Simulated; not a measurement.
# Cr2B3: a relaxation

Aim: relax the cell and atoms of Cr2B3.

Computed with an electronic-structure code (DFT PBEsol, scalar-relativistic, plane waves, PAW, unless a step's input says otherwise).

### 1 Starting point

Symmetry: Cmcm, No. 63, orthorhombic system. Conventional cell: a = 3.026 Å, b = 18.115 Å, c = 2.954 Å, α = 90.00°, β = 90.00°, γ = 90.00°. Around Cr (site symmetry m2m) lie 7 B at 2.16 to 2.26 Å. Cr (site symmetry m2m) has 12 B at 2.27 to 2.35 Å as nearest neighbours. B (site symmetry m2m) has 3 B at 1.71 to 1.72 Å and 6 Cr at 2.29 to 2.30 Å as nearest neighbours. B (site symmetry m2m) has 2 B at 1.76 Å and 7 Cr at 2.19 to 2.35 Å as nearest neighbours. Around B (site symmetry m2m) lie 3 B at 1.72 to 1.76 Å and 6 Cr at 2.16 to 2.27 Å.

As a file:

```cif
data_structure
_symmetry_space_group_name_H-M 'P 1'
_symmetry_Int_Tables_number 1
_cell_length_a 9.1830
_cell_length_b 9.1830
_cell_length_c 2.9542
_cell_angle_alpha 90.000
_cell_angle_beta 90.000
_cell_angle_gamma 161.031
_cell_volume 80.98
loop_
_atom_site_label
_atom_site_type_symbol
_atom_site_fract_x
_atom_site_fract_y
_atom_site_fract_z
_atom_site_occupancy
Cr1 Cr 0.29630 0.70370 0.75000 1
Cr2 Cr 0.70370 0.29630 0.25000 1
Cr3 Cr 0.57234 0.42766 0.75000 1
Cr4 Cr 0.42766 0.57234 0.25000 1
B1 B 0.97640 0.02360 0.75000 1
B2 B 0.02360 0.97640 0.25000 1
B3 B 0.17130 0.82870 0.75000 1
B4 B 0.82870 0.17130 0.25000 1
B5 B 0.88140 0.11860 0.75000 1
B6 B 0.11860 0.88140 0.25000 1
```

Source of the structure: the Crystallography Open Database.

### 2 A first look at the start

input.yaml

```yaml
crystal:
  lattice:
    - [1.5132, -9.0575, 0.0]
    - [1.5132, 9.0575, 0.0]
    - [0.0, 0.0, 2.9542]
  atoms:
    - { symbol: Cr, position: [0.2963, 0.7037, 0.75], spin: 3.0 }
    - { symbol: Cr, position: [0.7037, 0.2963, 0.25], spin: 3.0 }
    - { symbol: Cr, position: [0.57234, 0.42766, 0.75], spin: 3.0 }
    - { symbol: Cr, position: [0.42766, 0.57234, 0.25], spin: 3.0 }
    - { symbol: B, position: [0.9764, 0.0236, 0.75] }
    - { symbol: B, position: [0.0236, 0.9764, 0.25] }
    - { symbol: B, position: [0.1713, 0.8287, 0.75] }
    - { symbol: B, position: [0.8287, 0.1713, 0.25] }
    - { symbol: B, position: [0.8814, 0.1186, 0.75] }
    - { symbol: B, position: [0.1186, 0.8814, 0.25] }
basis:
  ecutwfc: 420
kpoints:
  mp_grid: { grid: [6, 6, 6] }
hamiltonian:
  xc: pbesol
scf:
  occupations: { method: gaussian, width: 0.1 }
  lower_state_search: "off"
output:
  forces: true
  stress: true
  eigenvalues: true
  populations: true
magnetization:
  spin_polarized: true
```

On the command line:

```
> dft run input.yaml --threads 2 --pin off --max-ram 5120MiB --backend cpu --events-out ev --progress --plain --runs-dir out
```

Log (excerpt; [...] marks lines left out):

```text
Warning: RAYON_NUM_THREADS=2 ignored (pool sized by the plan → 2); use --threads N
[...]
Pseudopotentials: kind: paw
Pseudopotential: Cr, paw, valence charge 14, recommended cutoff 420 eV (normal), Cr.paw
Pseudopotential: B, paw, valence charge 3, recommended cutoff 420 eV (normal), B.paw
Functional definition: PBEsol
[...]
Crystal: 10 atoms, lattice volume = 80.979 Å³
Basis set: ecut = 420 eV, 1551 PW (Γ), FFT grids on a1+a2, a2, a3, exchange–correlation on 48×128×40 points (8 copies of the dense FFT grid, shifted against one another)
Bands: 53, of which v1, the nominal top of the filled ones, is band 37 counted from 1 (36 counted from 0)
Symmetry: 8 space group operations
Space group: Cmcm (ITA 63), of the structure as read, at distance tolerance 4.3e-5 Å
Magnetic group: BNS 63.457 (UNI 555), of the structure as read, at distance tolerance 4.3e-5 Å
[...]
WARN: the starting moments were not kept: 2 of 4 ended reversed and 2 kept their direction, counting a site from 0.1 of the cell's largest site moment. The largest reversed, site 0 (counted from 0, in the order of the report's site_moments_mub), started with +3.0 μB and closes at -5.7e-2 [...]
  atom   5  B      0.00000000    -0.02519834    -0.00000000
  atom   6  B      0.00000000     0.02519834     0.00000000
  atom   7  B      0.00000000    -0.27909279    -0.00000000
  atom   8  B      0.00000000     0.27909279     0.00000000
[...]
--- Stress (GPa, compression-positive) ---
      -18.725436       0.000000       0.000000
        0.000000     -11.795580      -0.000000
        0.000000      -0.000000     -12.853326
  P = ⅓ Tr σ = -14.4581 GPa (-144.581 kbar)
--- Band table (eV; the first three rows and the last of 104) ---
[...]
--- Löwdin populations: 10 sites ---
  site symbol       q [e]    m [muB]
     0     Cr     13.4608    -0.0693
     1     Cr     13.4608    -0.0693
     2     Cr     13.3335     0.6272
     3     Cr     13.3335     0.6272
     4      B      3.3173    -0.0125
     5      B      3.3173    -0.0125
     6      B      3.4419     0.0009
     7      B      3.4419     0.0009
     8      B      3.3472    -0.0101
     9      B      3.3472    -0.0101
  spilling = 0.002680 (of n_electrons = 74.000000)
```

It took 32 s on 2 threads of Arm Neoverse V1, shared host; peak memory 0.58 GiB.

By site:

```
atom  moment in the atom's sphere (μB)  Löwdin electrons
 Cr1                             -0.06             13.46
 Cr2                             -0.06             13.46
 Cr3                              0.57             13.33
 Cr4                              0.57             13.33
  B5                             -0.01              3.32
  B6                             -0.01              3.32
  B7                              0.00              3.44
  B8                              0.00              3.44
  B9                              0.00              3.35
 B10                              0.00              3.35
```

The Löwdin counts miss 0.20 of the 74 electrons, which the atomic orbitals do not span, so they are no charges.

Read-out: pressure -14.5 GPa, largest force 0.47 eV/Å, gap on this mesh none (metal). With stress or forces this large, a rough relaxation on a coarse mesh goes ahead of the careful one.

[end of part 1 of 4]
